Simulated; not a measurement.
# Gd2MoGeO8 (I-4): melt, quench and glass

Aim: pack the atoms of Gd2MoGeO8 (I-4) at random at 1.08 times the crystal's volume, melt them at 3300 K, quench, and relax to a glass.

Method: DFT PBEsol, scalar-relativistic, plane waves, PAW.

3 further runs of the same task are left out: 1 that didn't finish, 2 set aside as unsound or not needed.

## (1) Starting point

The cell holds 12 atoms (Gd2GeMoO8): a = 5.397 Å, b = 5.397 Å, c = 5.397 Å, α = 90.00°, β = 90.00°, γ = 90.00°.

As a file:

```xyz
12
Lattice="5.3969 0.0000 0.0000 0.0000 5.3969 0.0000 0.0000 0.0000 5.3969" Properties=species:S:1:pos:R:3 pbc="T T T"
Gd    5.0071    3.8369    4.5132
Gd    1.3934    3.5293    2.2675
Ge    1.8919    0.9398    0.3698
Mo    4.6060    1.0710    1.7106
O     2.6346    5.3957    3.7771
O     4.6506    3.0486    2.7520
O     4.4100    0.8733    4.7843
O     2.0997    4.6256    0.3130
O     4.7512    5.3180    2.6648
O     2.6726    2.4904    0.9613
O     0.7176    1.4118    1.1001
O     1.7262    2.7584    4.4150
```

The host was relaxed before at PBEsol: a = 5.122 Å, b = 5.122 Å, c = 11.095 Å, α = 90.00°, β = 90.00°, γ = 90.00° (conventional cell), 12.129 Å³/atom.

## (2) Relaxing the overlaps of the random packing

Contents of input.yaml:

```yaml
crystal:
  lattice:
    - [5.3968952082, 0.0, 0.0]
    - [0.0, 5.3968952082, 0.0]
    - [0.0, 0.0, 5.3968952082]
  atoms:
    - { symbol: Gd, position: [0.9277797404, 0.7109374182, 0.8362520259], spin: 7.495 }
    - { symbol: Gd, position: [0.2581877245, 0.653947903, 0.4201536282], spin: 7.495 }
    - { symbol: Ge, position: [0.3505523446, 0.174137732, 0.0685298478] }
    - { symbol: Mo, position: [0.8534546838, 0.1984505994, 0.3169657709] }
    - { symbol: O, position: [0.4881759945, 0.999782376, 0.6998677335] }
    - { symbol: O, position: [0.8617201883, 0.5648748211, 0.5099136003] }
    - { symbol: O, position: [0.8171356428, 0.1618127732, 0.8864863711] }
    - { symbol: O, position: [0.389063821, 0.8570782699, 0.0579873329] }
    - { symbol: O, position: [0.8803527985, 0.9853831518, 0.4937670599] }
    - { symbol: O, position: [0.4952095526, 0.4614495671, 0.1781274202] }
    - { symbol: O, position: [0.1329621071, 0.2616027938, 0.2038355918] }
    - { symbol: O, position: [0.3198450568, 0.5111117515, 0.8180605917] }
basis:
  ecutwfc: 420
kpoints:
  mp_grid: { grid: [1, 1, 1] }
hamiltonian:
  xc: pbesol
scf:
  occupations: { method: gaussian, width: 0.1 }
  lower_state_search: "off"
  convergence: { dr2_threshold: 0.0001 }
output:
  forces: true
  stress: false
  eigenvalues: true
  populations: true
  hubbard: { sites: [{ species: Gd, l: f }] }
magnetization:
  spin_polarized: true
relax:
  adjacent_minimum: "off"
  f_tol: 0.3
  max_steps: 10
```

The run is started by

```
$ dft run input.yaml --threads 8 --pin off --max-ram 14336MiB --backend cpu --events-out ev --progress --plain --runs-dir out
```

The log of the run:

```text
Warning: scf.convergence.dr2_threshold = 1e-4 eV is looser than this run's default, which is 1e-7 eV or tighter. The error in the forces grows as the threshold's square root, so leave the key out unless less accurate forces are enough
Warning: RAYON_NUM_THREADS=8 ignored (pool sized by the plan → 8); use --threads N
Gd: projections on atomic orbitals take those of the free atom [Kr 4d10] 4f7 5s2 5p6 5d1 6s2, of charge +0.00 (hamiltonian.pseudopotentials.projection_atoms); the dataset's partial waves leave at most 2.5e-4 of an orbital's norm unspanned inside its sphere
Engine: dft, aarch64-unknown-linux-gnu
Pseudopotentials: kind: paw
Pseudopotential: Gd, paw, valence charge 18, recommended cutoff 420 eV (normal), Gd.paw
Pseudopotential: Ge, paw, valence charge 14, recommended cutoff 420 eV (normal), Ge.paw
Pseudopotential: Mo, paw, valence charge 14, recommended cutoff 420 eV (normal), Mo.paw
Pseudopotential: O, paw, valence charge 6, recommended cutoff 420 eV (normal), O.paw
Functional definition: PBEsol
  exchange = pbesol_x
  correlation = pbesol_c
Crystal: 12 atoms, lattice volume = 157.193 Å³
Basis set: ecut = 420 eV, 3071 PW (Γ), exchange–correlation on 80×80×80 points (8 copies of the dense FFT grid, shifted against one another)
Bands: 77, of which v1, the nominal top of the filled ones, is band 56 counted from 1 (55 counted from 0)
Symmetry: 1 space group operations
Space group: P1 (ITA 1), of the structure as read, at distance tolerance 5.4e-5 Å
Magnetic group: BNS 1.1 (UNI 1), of the structure as read, at distance tolerance 5.4e-5 Å
k-points: 1
Non-local potential: Gd, projectors of the file, l = 0: 3, l = 1: 2, l = 2: 2, l = 3: 3
Non-local potential: Ge, projectors of the file, l = 0: 2, l = 1: 2, l = 2: 3, l = 3: 1
Non-local potential: Mo, projectors of the file, l = 0: 3, l = 1: 2, l = 2: 2, l = 3: 1
Non-local potential: O, projectors of the file, l = 0: 2, l = 1: 2, l = 2: 1
PAW form: soft (Blöchl's): semilocal exchange-correlation on the pseudo side does not see the compensation charge
PAW frozen core: Gd, regenerated for the run's functional, and the local potential with it (the file was generated under x = pbe(κ = 0.804, μ = 0.2195149727645171), c = pbe(β = 0.06672455060314922))
PAW frozen core: Ge, regenerated for the run's functional, and the local potential with it (the file was generated under x = pbe(κ = 0.804, μ = 0.2195149727645171), c = pbe(β = 0.06672455060314922))
PAW frozen core: Mo, regenerated for the run's functional, and the local potential with it (the file was generated under x = pbe(κ = 0.804, μ = 0.2195149727645171), c = pbe(β = 0.06672455060314922))
PAW frozen core: O, regenerated for the run's functional, and the local potential with it (the file was generated under x = pbe(κ = 0.804, μ = 0.2195149727645171), c = pbe(β = 0.06672455060314922))
PAW one-centre angular grid: Gd, 590 points (default); XC on 64 Gauss nodes
PAW one-centre angular grid: Ge, 590 points (default); XC on 64 Gauss nodes
PAW one-centre angular grid: Mo, 590 points (default); XC on 64 Gauss nodes
PAW one-centre angular grid: O, 110 points (default); XC on 64 Gauss nodes
Initial density: superposition of atomic densities (chi_scale 0.1, normalization cell, long waves kept (reshape's long-wave potential 0.08 eV rms))
Starting moments: Σ|m| = 14.99 μB on 2 of 12 sites
Initial wavefunctions: pseudopotential atomic-orbital guess
Functional: x = pbesol(κ = 0.804, μ = 0.12345679012345678), c = pbesol(β = 0.046)
SCF iter   1: F=—  HF=-32155.521854 eV  |F-HF|=—  |Δ(HF+E_count)|=         —  Δρ=5.85e-1 (↑2.28e-1 ↓5.85e-1)  dr2=1.45e3  dr2_m=6.31e1  M=1.224 μB ∫|m|=1.947 μB  β_m=0.02  ethr=3.10e-3  ⟨swp⟩=5.5  Hψ=560  notcnv=0
Mixer restart at iter 1: flushing history
preconditioner: auto → Kerker (q_TF=auto, 2.578 Å⁻¹)  [metal: Δε(μ)=0.040 eV  Ē_g=14.149 eV  σ=0.100 eV  W_gap=0.22  n_scr=32 (ndim 8)  ℏωp=29.6 eV  f_vac=0.002  D(μ)=10.84/eV (n_scr^D=122)]
[... 33 lines left out ...]
SCF iter  25: F=—  HF=-32083.744416 eV  |F-HF|=—  |Δ(HF+E_count)|=   8.21e-5  Δρ=8.47e-4 (↑8.47e-4 ↓4.36e-4)  dr2=2.74e-3  dr2_m=1.50e-4  M=12.000 μB ∫|m|=16.058 μB  β_m=0.56  ethr=2.23e-6  ⟨swp⟩=2.0  Hψ=214  notcnv=0  defer=18
SCF iter  26: F=—  HF=-32083.744194 eV  |F-HF|=—  |Δ(HF+E_count)|=   2.21e-4  Δρ=2.66e-4 (↑2.66e-4 ↓1.90e-4)  dr2=2.74e-4  dr2_m=1.78e-5  M=12.000 μB ∫|m|=16.058 μB  β_m=0.73  ethr=2.23e-6  ⟨swp⟩=1.0  Hψ=136  notcnv=0  defer=18
SCF iter  27: F=—  HF=-32083.744177 eV  |F-HF|=—  |Δ(HF+E_count)|=   1.69e-5  Δρ=3.03e-4 (↑3.03e-4 ↓8.89e-5)  dr2=2.45e-4  dr2_m=2.42e-5  M=12.000 μB ∫|m|=16.061 μB  β_m=0.62  ethr=2.45e-7  ⟨swp⟩=2.0  Hψ=198  notcnv=0  defer=18
SCF iter  28: F=-32083.744138 eV  HF=-32083.744166 eV  |F-HF|=2.76e-5  |Δ(HF+E_count)|=   1.14e-5  Δρ=1.00e-4 (↑1.00e-4 ↓6.03e-5)  dr2=3.73e-5  dr2_m=1.93e-6  M=12.000 μB ∫|m|=16.059 μB  ethr=8.93e-8  ⟨swp⟩=10.5  Hψ=740  notcnv=0
SCF 1 converged in 28 iterations: F = -32083.744138 eV  dr2 = 3.73e-5
relax step   1: F+E_penalty+E_count = -32083.74413849 eV  Δ(F+E_penalty+E_count) = +0.000e0 eV  max|allowed force component| = 1.645e1 eV/Å  Δτ_max = 0.0000 Å  (28 SCF iters, accepted)
[... 20 lines left out ...]
relax step   2: F+E_penalty+E_count = -32092.10871213 eV  Δ(F+E_penalty+E_count) = -8.365e0 eV  max|allowed force component| = 8.243e0 eV/Å  Δτ_max = 0.1949 Å  (14 SCF iters, accepted)
[... 36 lines left out ...]
relax step   5: F+E_penalty+E_count = -32099.80412265 eV  Δ(F+E_penalty+E_count) = -1.223e0 eV  max|allowed force component| = 1.826e0 eV/Å  Δτ_max = 0.1947 Å  (7 SCF iters, accepted)
[... 60 lines left out ...]
relax step  10: F+E_penalty+E_count = -32102.26702482 eV  Δ(F+E_penalty+E_count) = -4.645e-1 eV  max|allowed force component| = 7.922e-1 eV/Å  Δτ_max = 0.1958 Å  (7 SCF iters, accepted)
Step failed. What follows is not a result of the run: it is the report of the last solve that finished, which converged after 7 SCF iterations.
Magnetization: 14.0000 μB (63.0000 up, 49.0000 down)
Absolute magnetization: 14.0432 μB (∫|ρ↑−ρ↓|, with the PAW one-centre terms)
Spin contamination: 0.0146 ħ² per cell (⟨S²⟩ above its minimum at these occupations)
Per-site moments (μB) at R_I (Å): [(6.750876982489781, 0.9074161731788905), (6.7646091102929145, 0.9221519224927409), (0.00028817976931358577, 0.7420104019401701), (0.006849881982158622, 0.7297382764003201), (-0.0014844456635829952, 0.7498368046012218), (0.006751630491228041, 0.8190260419793713), (0.0020704385941244415, 0.7319088864997961), (0.007046886290173232, 0.7420104019401701), (-0.0022384567484818557, 0.7369168593634506), (-0.0009488589267313062, 0.7654085930911207), (0.006739553140710554, 0.7297382764003201), (0.009211065359771859, 0.7687699076402932)]
Free energy (F): -32102.267025 eV
Harris-Foulkes:  -32102.267022 eV  (|F-HF|=2.43e-6)
Internal energy: -32102.267025 eV  (E = F + TS)
E sigma→0 (E₀):  -32102.267025 eV
Fermi energy:    10.378770 eV
--- Per-component energies (eV) ---
  E_band       = -375.281442
  E_kinetic    = 2746.747573
  E_local      = -10174.169613  (includes V_loc(G=0)·N_el)
  E_nonlocal   = 1539.044713
  E_hartree    = 4007.821134
  E_xc         = -1298.839942
  E_vxc        = -1539.923065  (∫ρ·V_xc dr)
  E_paw        = -19039.791238  (= ΣΔE_a)
  E_vpaw       = -962.625606  (= ΣTr[D̂ρ^β])
  E_aug_tail   = 0.019842  (compensation charges beyond the density's cutoff)
  E_ewald      = -9885.831374
  E_core_change = 2.731880  (= ΣΔE_core)
  E_smearing   = -0.000000  (= −TS)
  E_closure    = 0.000000  (closes the sum)
  Σ components = -32102.267025   (vs F -32102.267025, Δ=0.00e0)
--- Forces (eV/Å), atoms counted from 1 ---
  atom   1  Gd    -0.01668255    -0.12819833    -0.23293169
  atom   2  Gd    -0.27995574    -0.23150217    -0.15301360
  atom   3  Ge     0.09059090     0.42621117    -0.29337455
  atom   4  Mo     0.29134933    -0.06831219     0.79212601
  atom   5  O      0.13468722     0.40231496    -0.10195304
  atom   6  O      0.26574941     0.02977509     0.22319884
  atom   7  O     -0.35668108    -0.45475987     0.24487216
  atom   8  O     -0.34364557     0.11800915    -0.39786462
  atom   9  O      0.27599636    -0.01433049    -0.16862211
  atom  10  O     -0.11131753     0.24636937    -0.14435355
  atom  11  O     -0.03450787     0.22420894     0.06825740
  atom  12  O      0.08496361    -0.55198441     0.16305359
  max |Σ_I F_I| component: 2.20e-3 eV/Å
--- Band table (eV) ---
[... 2 lines left out ...]
End of that report.
Error: geometry relaxation did not converge after 10 steps: max|allowed force component| = 7.92e-1 eV/Å (threshold 3.0e-1). Raise `relax.max_steps` over both its present limit and 10, loosen `relax.f_tol`, or start from a geometry closer to equilibrium. Where this run's directory can be resumed (`checkpoint.write`), a resume goes on for up to `relax.max_steps` more
```

Wall time 9 s (8 threads of Arm Neoverse V2, shared host); peak memory 0.44 GiB.

Step by step:

| step | energy from step 1 (eV/cell) | largest force component (eV/Å) |
| --- | --- | --- |
| 1 | 0.0000 | 16.4475 |
| 2 | -8.3646 | 8.2431 |
| 3 | -12.5771 | 6.2929 |
| 4 | -14.8367 | 3.5176 |
| 5 | -16.0600 | 1.8256 |
| 6 | -16.7064 | 1.1139 |
| 7 | -17.1805 | 1.0578 |
| 8 | -17.5981 | 1.2192 |
| 9 | -18.0584 | 1.2790 |
| 10 | -18.5229 | 0.7922 |

Step 1 is the start. The run ended unconverged after 10 steps.

The atom that moved most is O7, by 1.30 Å.

## (3) The hot run at 3300 K

Contents of input.yaml:

```yaml
crystal:
  lattice:
    - [5.3968952082, 0.0, 0.0]
    - [0.0, 5.3968952082, 0.0]
    - [0.0, 0.0, 5.3968952082]
  atoms:
    - { symbol: Gd, position: [0.9121461155, 0.6770174071, 0.8781545346], spin: 7.495 }
    - { symbol: Gd, position: [0.3916088637, 0.6974517486, 0.402739708], spin: 7.495 }
    - { symbol: Ge, position: [0.4012883179, 0.1964475794, -0.1065953623] }
    - { symbol: Mo, position: [0.8409031165, 0.2108625341, 0.3582272632] }
    - { symbol: O, position: [0.5331039216, 1.0438101506, 0.6236369005] }
    - { symbol: O, position: [0.735879028, 0.5127549995, 0.5403844039] }
    - { symbol: O, position: [0.8036689305, 0.0284713699, 1.0872378977] }
    - { symbol: O, position: [0.2934594686, 0.9259685073, 0.0555969661] }
    - { symbol: O, position: [0.9886171204, 0.9800386696, 0.5438973496] }
    - { symbol: O, position: [0.5690041925, 0.3981038944, 0.1157000416] }
    - { symbol: O, position: [0.0739890223, 0.4107087343, 0.2434212541] }
    - { symbol: O, position: [0.2307713884, 0.4589334987, 0.7475461065] }
basis:
  ecutwfc: 420
kpoints:
  mp_grid: { grid: [1, 1, 1] }
hamiltonian:
  xc: pbesol
scf:
  occupations: { method: gaussian, width: 0.1 }
  lower_state_search: "off"
  convergence: { dr2_threshold: 1.0e-06 }
output:
  forces: true
  stress: true
  eigenvalues: true
  populations: true
magnetization:
  spin_polarized: true
md:
  timestep: 2.0
  n_steps: 240
  ensemble: nvt_langevin
  friction: 0.04
  temperature: 3300
  initial_velocities: maxwell_boltzmann
  seed: 148058
```

The run is started by

```
$ dft run input.yaml --threads 8 --pin off --max-ram 14336MiB --backend cpu --events-out ev --progress --plain --runs-dir out
```

The log of the run (excerpt; [...] marks lines left out):

```text
Warning: md: disabling space-group detection — thermal motion breaks the input geometry's symmetry, so no spatial operation reduces the k-mesh or symmetrises the density; time reversal is kept, so that k and −k are solved as one point where they differ and the mesh holds both, and exact [...]
Warning: scf.convergence.dr2_threshold = 1e-6 eV is looser than this run's default, which is 1e-7 eV or tighter. The error in the forces grows as the threshold's square root, so leave the key out unless less accurate forces are enough
Warning: output.stress: scf.convergence.dr2_threshold = 1e-6 eV is looser than the 1.2e-9 eV advised for a printed stress (1e-10 eV for each atom of the cell: 12). What an SCF threshold leaves in a stress goes as its square root, and in the free energy as the threshold itself, and one [...]
Warning: RAYON_NUM_THREADS=8 ignored (pool sized by the plan → 8); use --threads N
[...]
spin=Collinear: Kerker preconditioning applied to the charge; magnetization (m = ρ↑ − ρ↓) channel mixes plain (no charge-response kernel on spin).
[...]
spin-set hold released at iteration 7 (site moments contracting): the magnetisation degrees of freedom join the quasi-Newton model from the next iteration; the mixer history was flushed
[...]
md step     0: t =     0.00 fs  T =  3025.0 K  F+E_penalty+E_count = -32102.26702874 eV  E_kin = 4.692138 eV  P_inst = -3.1231 GPa  (20 SCF iters)
[...]
md step     1: t =     2.00 fs  T =  2494.6 K  F+E_penalty+E_count = -32102.09292134 eV  E_kin = 3.869433 eV  P_inst = -3.0061 GPa  (9 SCF iters)
[...]
spin=Collinear: Resta preconditioning applied to the charge; magnetization (m = ρ↑ − ρ↓) channel mixes plain (no charge-response kernel on spin).
[...]
SCF iter   6: F=—  HF=-32101.730390 eV  |F-HF|=—  |Δ(HF+E_count)|=   1.52e-7  Δρ=6.59e-5 (↑6.33e-5 ↓6.59e-5)  dr2=2.66e-5  dr2_m=4.10e-7  M=14.000 μB ∫|m|=14.039 μB  β_m=0.61  ethr=1.41e-7  ⟨swp⟩=2.0  Hψ=213  notcnv=0
```

## (4) The log goes on: melt, thermostat set to 3300 K

The log, continued (excerpt; [...] marks lines left out):

```text
SCF iter   7: F=—  HF=-32101.730389 eV  |F-HF|=—  |Δ(HF+E_count)|=   1.41e-6  Δρ=2.73e-5 (↑2.61e-5 ↓2.73e-5)  dr2=4.58e-6  dr2_m=1.46e-7  M=14.000 μB ∫|m|=14.039 μB  β_m=0.71  ethr=2.38e-8  ⟨swp⟩=2.0  Hψ=227  notcnv=0
[...]
md step   134: t =   268.00 fs  T =  2419.3 K  F+E_penalty+E_count = -32097.48863520 eV  E_kin = 3.752591 eV  P_inst = 11.4771 GPa  (8 SCF iters)
md step   135: t =   270.00 fs  T =  3745.4 K  F+E_penalty+E_count = -32098.19698290 eV  E_kin = 5.809528 eV  P_inst = 10.4470 GPa  (9 SCF iters)
md step   136: t =   272.00 fs  T =  4300.2 K  F+E_penalty+E_count = -32098.85684718 eV  E_kin = 6.670134 eV  P_inst = 7.9384 GPa  (9 SCF iters)
```

## (5) More of the same log: melt, thermostat set to 3300 K

Output, continued (excerpt; [...] marks lines left out):

```text
md step   137: t =   274.00 fs  T =  3682.5 K  F+E_penalty+E_count = -32099.18826927 eV  E_kin = 5.712069 eV  P_inst = 4.6834 GPa  (9 SCF iters)
[...]
md step   163: t =   326.00 fs  T =  2838.3 K  F+E_penalty+E_count = -32099.13775552 eV  E_kin = 4.402572 eV  P_inst = -5.3998 GPa  (9 SCF iters)
[...]
md step   189: t =   378.00 fs  T =  2630.6 K  F+E_penalty+E_count = -32099.10236900 eV  E_kin = 4.080390 eV  P_inst = 8.3640 GPa  (9 SCF iters)
[...]
  atom   2  Gd     2.12031909    -0.54590780     0.23724985
  atom   3  Ge    -2.97919867    -0.07809177    -0.93420865
  atom   4  Mo    -2.91886463    -2.78228232     3.15898688
  atom   5  O     -1.35646666    -0.62380935     0.51814833
  atom   6  O     -2.41981264    -1.84683062    -2.43336621
  atom   7  O      0.48753925     0.90265726     0.60256905
  atom   8  O     -2.03060187    -0.45618004    -1.44965041
[...]
--- Stress (GPa, compression-positive) ---
       12.246878       8.761574       2.617174
```

## (6) The output, continued: melt, thermostat set to 3300 K

Output, continued (excerpt; [...] marks lines left out):

```text
        8.761573      -3.086641       5.519615
        2.617177       5.519615       0.894351
  P = ⅓ Tr σ = 3.3515 GPa (33.515 kbar)
--- Band table (eV) ---
[...]
--- MD trajectory: 240 steps, t = 0.0 → 480.0 fs ---
  final state: T = 2786.0 K   F+E_penalty+E_count = -32099.16429412 eV   E_kin = 4.321380 eV
--- Löwdin populations: 12 sites ---
  site symbol       q [e]    m [muB]
     0     Gd     17.0979     6.9039
     1     Gd     16.9347     6.9278
     2     Ge     12.5881     0.0024
     3     Mo     12.3263     0.0633
     4      O      6.6794     0.0049
     5      O      6.5271     0.0042
     6      O      6.5413     0.0034
     7      O      6.6236     0.0258
     8      O      6.5779     0.0280
     9      O      6.7225     0.0005
    10      O      6.3650     0.0019
    11      O      6.5862     0.0253
  spilling = 0.003838 (of n_electrons = 112.000000)
```

It took 2.8 min on 8 threads of Arm Neoverse V2, shared host; peak memory 0.44 GiB.

## (7) Frames and traces

One step in 13; energies are changes from step 0; msd is the mean square displacement from the start, the centre of mass held:

| time (fs) | T (K) | potential energy change (meV/atom) | pressure (GPa) | msd O (Å²) | msd Ge (Å²) | msd Gd (Å²) | msd Mo (Å²) |
| --- | --- | --- | --- | --- | --- | --- | --- |
| 0.0 | 3025 | 0.0 | -3.1 | 0.000 | 0.000 | 0.000 | 0.000 |
| 26.0 | 2198 | 293.3 | -1.7 | 0.105 | 0.001 | 0.009 | 0.014 |
| 52.0 | 2855 | 337.9 | 3.1 | 0.171 | 0.105 | 0.044 | 0.042 |
| 78.0 | 4647 | 350.2 | 8.0 | 0.209 | 0.165 | 0.080 | 0.086 |
| 104.0 | 1668 | 421.3 | 10.3 | 0.304 | 0.082 | 0.067 | 0.098 |
| 130.0 | 2457 | 192.3 | -1.9 | 0.209 | 0.115 | 0.077 | 0.131 |
| 156.0 | 4618 | 286.2 | 2.0 | 0.308 | 0.153 | 0.058 | 0.079 |
| 182.0 | 3413 | 367.7 | 4.4 | 0.588 | 0.160 | 0.038 | 0.059 |
| 208.0 | 4186 | 211.5 | 1.4 | 0.531 | 0.029 | 0.028 | 0.065 |
| 234.0 | 2898 | 257.2 | 6.3 | 0.435 | 0.038 | 0.022 | 0.056 |
| 260.0 | 2339 | 407.5 | 8.4 | 0.506 | 0.069 | 0.081 | 0.037 |
| 286.0 | 3701 | 242.4 | -5.2 | 0.495 | 0.121 | 0.089 | 0.023 |
| 312.0 | 1544 | 448.4 | 12.0 | 0.472 | 0.114 | 0.108 | 0.110 |
| 338.0 | 2493 | 486.0 | 1.4 | 0.446 | 0.211 | 0.102 | 0.126 |
| 364.0 | 4151 | 363.8 | 3.3 | 0.229 | 0.218 | 0.063 | 0.019 |
| 390.0 | 2862 | 355.9 | 12.5 | 0.173 | 0.222 | 0.068 | 0.037 |
| 416.0 | 2329 | 387.0 | 2.2 | 0.258 | 0.187 | 0.093 | 0.046 |
| 442.0 | 5410 | 163.1 | 8.3 | 0.172 | 0.101 | 0.077 | 0.013 |
| 468.0 | 2388 | 414.5 | 6.4 | 0.298 | 0.195 | 0.075 | 0.026 |
| 480.0 | 2786 | 258.6 | 6.3 | 0.276 | 0.159 | 0.076 | 0.046 |

time (fs), T (K) and a bar:
```
      0.0       3025 ###############
     20.0       1885 ##
     42.0       3575 ######################
     62.0       3389 ####################
     84.0       3885 #########################
    104.0       1668 
    126.0       3406 ####################
    146.0       4042 ###########################
    166.0       3149 #################
    188.0       2536 ##########
    208.0       4186 #############################
    230.0       2365 ########
    250.0       3625 ######################
    272.0       4300 ##############################
    292.0       2945 ###############
    314.0       1880 ##
    334.0       2418 #########
    354.0       3647 #######################
    376.0       2682 ############
    396.0       3366 ###################
    418.0       3041 ################
    438.0       3330 ###################
    460.0       2840 #############
    480.0       2786 #############
```

Bonds that form or break, judged by distance (formed within 1.15 times the sum of covalent radii and held on average over 12 fs, broken when stretched by half; pairs already stretched at the start don't count as bonds):

| time (fs) | bond | event |
| --- | --- | --- |
| 396.0 | Ge3–O7 | forms |
| 464.0 | Ge3–O7 | breaks |

Pair distribution over the second half of the run:

| r (Å) | g O–O | g Gd–O | g Ge–O |
| --- | --- | --- | --- |
| 0.68 | 0.00 | 0.00 | 0.00 |
| 0.84 | 0.00 | 0.00 | 0.00 |
| 1.00 | 0.00 | 0.00 | 0.00 |
| 1.16 | 0.00 | 0.00 | 0.00 |
| 1.32 | 0.00 | 0.00 | 0.00 |
| 1.48 | 0.00 | 0.00 | 0.16 |
| 1.64 | 0.00 | 0.00 | 3.46 |
| 1.80 | 0.00 | 0.03 | 4.51 |
| 1.96 | 0.01 | 0.83 | 1.96 |
| 2.12 | 0.14 | 2.17 | 0.81 |
| 2.28 | 0.64 | 2.83 | 0.66 |
| 2.44 | 1.14 | 2.77 | 0.44 |
| 2.60 | 1.69 | 1.73 | 0.76 |

First peaks of g(r) that rise above 1 (not always the tallest), and, where a minimum follows, the mean number of second-named atoms round a first-named one up to the next minimum:

| pair | peak (Å) | height | minimum (Å) | neighbours |
| --- | --- | --- | --- | --- |
| Ge–O | 1.72 | 5.2 | - | - |

(Continued in part 2 of 4.)
